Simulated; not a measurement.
# Mn3Sn (P6_3/mmc): relaxation of cell and atoms with PBEsol

Aim: the relaxation of cell and atoms of Mn3Sn with PBEsol.

All numbers are computed with an electronic-structure code; they aren't measurements. Logs are shortened: lines on timing, memory, paths and dates and some standing lists are left out, and cuts for length are marked.

## (1) Starting point

It takes space group P6_3/mmc (No. 194, hexagonal). Conventional cell: a = 5.670 Å, b = 5.670 Å, c = 4.530 Å, α = 90.00°, β = 90.00°, γ = 120.00°. Around Sn (site symmetry -6m2) lie 12 Mn at 2.79 to 2.84 Å. Mn (site symmetry mm2) has 4 Sn at 2.79 to 2.84 Å and 8 Mn at 2.80 to 2.84 Å as nearest neighbours.

## (2) Relaxation of cell and atoms, PBEsol, collinear spin, ferromagnetic start

input.yaml

```yaml
crystal:
  lattice:
    - [5.67, 0.0, 0.0]
    - [-2.835, 4.9103640395, 0.0]
    - [0.0, 0.0, 4.53]
  atoms:
    - { symbol: Sn, position: [0.6666666667, 0.3333333333, 0.75] }
    - { symbol: Sn, position: [0.3333333333, 0.6666666667, 0.25] }
    - { symbol: Mn, position: [0.6659999999, 0.833, 0.75], spin: 4.0 }
    - { symbol: Mn, position: [0.833, 0.1670000001, 0.25], spin: 4.0 }
    - { symbol: Mn, position: [0.1670000001, 0.3340000001, 0.75], spin: 4.0 }
    - { symbol: Mn, position: [0.3340000001, 0.1670000001, 0.25], spin: 4.0 }
    - { symbol: Mn, position: [0.1670000001, 0.833, 0.75], spin: 4.0 }
    - { symbol: Mn, position: [0.833, 0.6659999999, 0.25], spin: 4.0 }
hamiltonian:
  xc: pbesol
  pseudopotentials: { kind: paw }
magnetization:
  spin_polarized: true
kpoints:
  mp_grid: { grid: [6, 6, 6] }
scf:
  occupations: { method: fermi_dirac, width: 0.05 }
output:
  forces: true
  stress: true
  eigenvalues: true
relax:
  f_tol: 0.01
  max_steps: 40
  cell: { stress_tol: 0.05 }
```

Potentials or basis: built-in PAW.

On the command line:

```bash
$ dft run input.yaml --threads 4 --pin off --max-ram 11264MiB --backend cpu --events-out ev --progress --plain --runs-dir out
```

The program printed:

```text
Warning: RAYON_NUM_THREADS=4 ignored (pool sized by the plan → 4); use --threads N
Engine: dft, x86_64-unknown-linux-gnu
Pseudopotentials: kind: paw
Pseudopotential: Sn, paw, valence charge 14, recommended cutoff 420 eV (normal), Sn.paw
Pseudopotential: Mn, paw, valence charge 15, recommended cutoff 420 eV (normal), Mn.paw
Functional definition: PBEsol
  exchange = pbesol_x
  correlation = pbesol_c
Crystal: 8 atoms, lattice volume = 126.123 Å³
Basis set: ecut = 420 eV, 2451 PW (Γ), exchange–correlation on 80×80×64 points (8 copies of the dense FFT grid, shifted against one another)
Bands: 86, of which v1, the nominal top of the filled ones, is band 59 counted from 1 (58 counted from 0)
Symmetry: 24 space group operations
Space group: P63/mmc (ITA 194), of the structure as read, at distance tolerance 5.0e-5 Å
[... 202 lines left out ...]
  atom   5  Mn    -0.00000000    -0.00079319     0.00000000
  atom   6  Mn    -0.00068693    -0.00039660     0.00000000
  atom   7  Mn    -0.00068693     0.00039660     0.00000000
  atom   8  Mn    -0.00000000     0.00079319    -0.00000000
  max |Σ_I F_I| component: 4.48e-18 eV/Å
--- Stress (GPa, compression-positive) ---
       -0.000581      -0.000000       0.000000
        0.000000      -0.000581       0.000000
        0.000000       0.000000      -0.021499
  P = ⅓ Tr σ = -0.0076 GPa (-0.076 kbar)
--- Band table (eV; the first three rows and the last of 56) ---
  k-point 0 ↑: bands = ["-61.3729", "-61.3010", "-61.3010", "-61.2969", "-61.2638", "-61.2638", "-30.4261", "-30.3921", "-30.3569", "-30.3569", "-30.3360", "-30.3205", "-30.3205", "-30.2414", "-30.2414", "-30.2289", "-30.1063", "-30.0384", "-30.0384", "-30.0349", "-30.0349", "-30.0255", "-30.0255", "-29.9751", "-2.9347", "-2.9347", "-2.9329", "-2.9206", "-2.9206", "-2.9195", "-2.9195", "-2.8982", "-2.8607", "-2.8607", "7.0084", "10.3310", "13.6250", "13.9310", "13.9310", "14.1504", "14.1504", "14.1534", "14.6619", "14.9602", "14.9602", "15.5286", "15.5286", "15.7853", "15.9137", "16.0843", "16.3884", "16.5231", "16.5231", "16.6434", "16.6434", "17.3780", "17.3780", "17.5802", "17.5802", "17.6429", "17.6429", "17.8464", "17.8464", "18.2001", "18.6243", "18.7697", "19.0222", "19.1769", "19.5616", "19.5616", "19.8858", "19.8858", "21.5396", "22.8530", "24.8224", "24.8224", "25.6207", "26.1094", "26.1094", "27.1773", "27.5766", "27.5766", "28.2439", "28.7211", "28.7211", "28.7905"]
  k-point 1 ↑: bands = ["-61.3679", "-61.3020", "-61.2985", "-61.2985", "-61.2663", "-61.2663", "-30.4238", "-30.3949", "-30.3794", "-30.3794", "-30.3361", "-30.3361", "-30.3118", "-30.2207", "-30.2022", "-30.2022", "-30.1145", "-30.0426", "-30.0426", "-30.0304", "-30.0304", "-30.0266", "-30.0266", "-29.9998", "-2.9371", "-2.9371", "-2.9370", "-2.9370", "-2.9259", "-2.9011", "-2.9011", "-2.8958", "-2.8624", "-2.8624", "7.2387", "10.1965", "13.7711", "13.7832", "13.9869", "13.9869", "14.2272", "14.3005", "14.3005", "15.0524", "15.0524", "15.4929", "15.4929", "15.5451", "15.9672", "16.5056", "16.5056", "16.5347", "16.6511", "16.6511", "16.6555", "17.3185", "17.3185", "17.3453", "17.3453", "17.7612", "17.7612", "17.8489", "17.8489", "17.9466", "18.5975", "18.7751", "18.9390", "19.0062", "19.4407", "19.4407", "19.8769", "19.8769", "21.8479", "22.4377", "24.1929", "24.1929", "25.1144", "25.1144", "25.7183", "27.3218", "28.2007", "28.2007", "29.5822", "29.5822", "29.8648", "30.1346"]
  k-point 2 ↑: bands = ["-61.3540", "-61.3160", "-61.2917", "-61.2917", "-61.2731", "-61.2731", "-30.4175", "-30.4013", "-30.4013", "-30.4011", "-30.3696", "-30.3696", "-30.2465", "-30.1984", "-30.1371", "-30.1350", "-30.1350", "-30.0668", "-30.0494", "-30.0494", "-30.0318", "-30.0318", "-30.0295", "-30.0295", "-2.9472", "-2.9472", "-2.9428", "-2.9428", "-2.9102", "-2.8926", "-2.8851", "-2.8851", "-2.8668", "-2.8668", "7.8931", "9.7118", "13.1277", "13.1854", "14.1712", "14.1712", "14.5642", "14.5642", "14.6620", "15.3047", "15.3047", "15.4758", "15.4758", "15.5097", "15.9456", "16.1966", "16.1966", "16.5426", "16.5426", "16.9541", "17.1724", "17.2210", "17.2210", "17.4613", "17.4613", "17.5881", "17.6644", "17.6644", "17.9353", "17.9353", "18.3033", "18.4780", "18.8435", "18.9624", "19.2208", "19.2208", "19.6574", "19.6574", "21.0752", "22.5243", "23.4824", "23.4824", "23.9732", "23.9732", "26.4589", "29.3877", "29.3877", "30.1721", "30.9894", "31.6192", "31.6192", "31.7897"]
  k-point 27 ↓: bands = ["-59.5400", "-59.5400", "-59.4943", "-59.4943", "-59.4894", "-59.4894", "-28.6389", "-28.6389", "-28.6312", "-28.6312", "-28.6310", "-28.6310", "-28.4264", "-28.4264", "-28.3988", "-28.3988", "-28.3451", "-28.3451", "-28.3433", "-28.3433", "-28.2993", "-28.2993", "-28.2698", "-28.2698", "-2.9403", "-2.9403", "-2.9231", "-2.9231", "-2.9163", "-2.9163", "-2.8994", "-2.8994", "-2.8974", "-2.8974", "9.8548", "9.8548", "12.4704", "12.4704", "13.5955", "13.5955", "15.3202", "15.3202", "16.0382", "16.0382", "16.2838", "16.2838", "16.6589", "16.6589", "16.9853", "16.9853", "17.2518", "17.2518", "17.9679", "17.9679", "17.9794", "17.9794", "19.1394", "19.1394", "19.5030", "19.5030", "19.6232", "19.6232", "19.7576", "19.7576", "19.8244", "19.8244", "20.1744", "20.1744", "20.1975", "20.1975", "22.3879", "22.3879", "23.9447", "23.9447", "24.0895", "24.0895", "27.7005", "27.7005", "28.4730", "28.4730", "29.3489", "29.3489", "30.3892", "30.3892", "31.0658", "31.0658"]
--- Relaxed structure (8 steps of the walk, 7 accepted, 1 SCFs on fresh bases) ---
  F+E_penalty+E_count = -35111.06876593 eV   max|allowed force component| = 7.932e-4 eV/Å   (the final SCF, on the basis selected at the relaxed cell)
  cell:  # Å, volume = 105.8830 Å³
    - [5.3664199128415575, 7.258339968644323e-34, -3.8060920210578677e-33]
    - [-2.6832099564207788, 4.647455971895463, 2.2173413506364302e-33]
    - [-7.212495294869556e-34, 2.8994955959274592e-34, 4.245473887660516]
  atoms:
    - { symbol: Sn, position: [0.6666666666666667, 0.3333333333333333, 0.7500000000000001] }
    - { symbol: Sn, position: [0.3333333333333333, 0.6666666666666667, 0.25000000000000006] }
    - { symbol: Mn, position: [0.6980030816718208, 0.8490015408359103, 0.7500000000000001] }
    - { symbol: Mn, position: [0.8490015408359104, 0.1509984591640895, 0.25000000000000006] }
    - { symbol: Mn, position: [0.15099845916408947, 0.30199691832817904, 0.7500000000000001] }
    - { symbol: Mn, position: [0.3019969183281791, 0.1509984591640895, 0.25000000000000006] }
    - { symbol: Mn, position: [0.15099845916408944, 0.8490015408359103, 0.7500000000000001] }
    - { symbol: Mn, position: [0.8490015408359104, 0.6980030816718208, 0.25000000000000006] }
```

It took 3.2 min on 4 threads of AMD EPYC 7R43 (Zen 3), shared host; peak memory 0.94 GiB.

What came out:

| Property | Result |
| --- | --- |
| Free energy | -35111.0688 eV |
| Relaxed volume | 13.24 Å³/atom |
| Relaxed cell | a = 5.366 Å, b = 5.366 Å, c = 4.245 Å, α = 90.00°, β = 90.00°, γ = 120.00° |
| Space group after relaxing (to 0.05 Å) | P6_3/mmc (No. 194) |
| Energy gained by relaxing | 173.9 meV/atom |
| Ionic steps | 8 |
| Pressure after relaxing | 0.0 GPa |
| Band gap on the k mesh | none (metal or under the smearing width) |
| Net moment | 9.88 μB per cell |
| Absolute moment | 10.33 μB per cell |
| Site moments | Sn -0.06; Mn +1.60 μB |

The path:
| step | energy change (eV) | largest force (eV/Å) | volume (Å³) |
| --- | --- | --- | --- |
| 1 | 0.0000 | 0.4085 | 126.12 |
| 2 | -0.8798 | 0.9476 | 110.81 |
| 3 | -1.3264 | 0.4586 | 106.05 |
| 4 | -1.3852 | 0.1657 | 104.82 |
| 5 | -1.3971 | 0.0535 | 105.96 |
| 6 | -1.3980 | 0.0060 | 105.92 |
| 7 | -1.3981 | 0.0001 | 105.88 |
| 8 | -1.3913 | 0.0008 | 105.88 |

Final structure:
```
Sn Mn
1.0
     5.36642    0.00000    0.00000
    -2.68321    4.64746    0.00000
     0.00000    0.00000    4.24547
Sn Mn
2 6
Direct
  0.66667 0.33333 0.75000
  0.33333 0.66667 0.25000
  0.69800 0.84900 0.75000
  0.84900 0.15100 0.25000
  0.15100 0.30200 0.75000
  0.30200 0.15100 0.25000
  0.15100 0.84900 0.75000
  0.84900 0.69800 0.25000
```

Caveat: the volume moved by over 15 %; the magnetic or orbital state may not be the lowest; the plane-wave basis is chosen anew once the cell has moved, so the energies of steps on either side of that aren't comparable; the PAW data sets come from PBE, with cores solved anew for the run's functional, which leaves a small shift of forces and pressure.
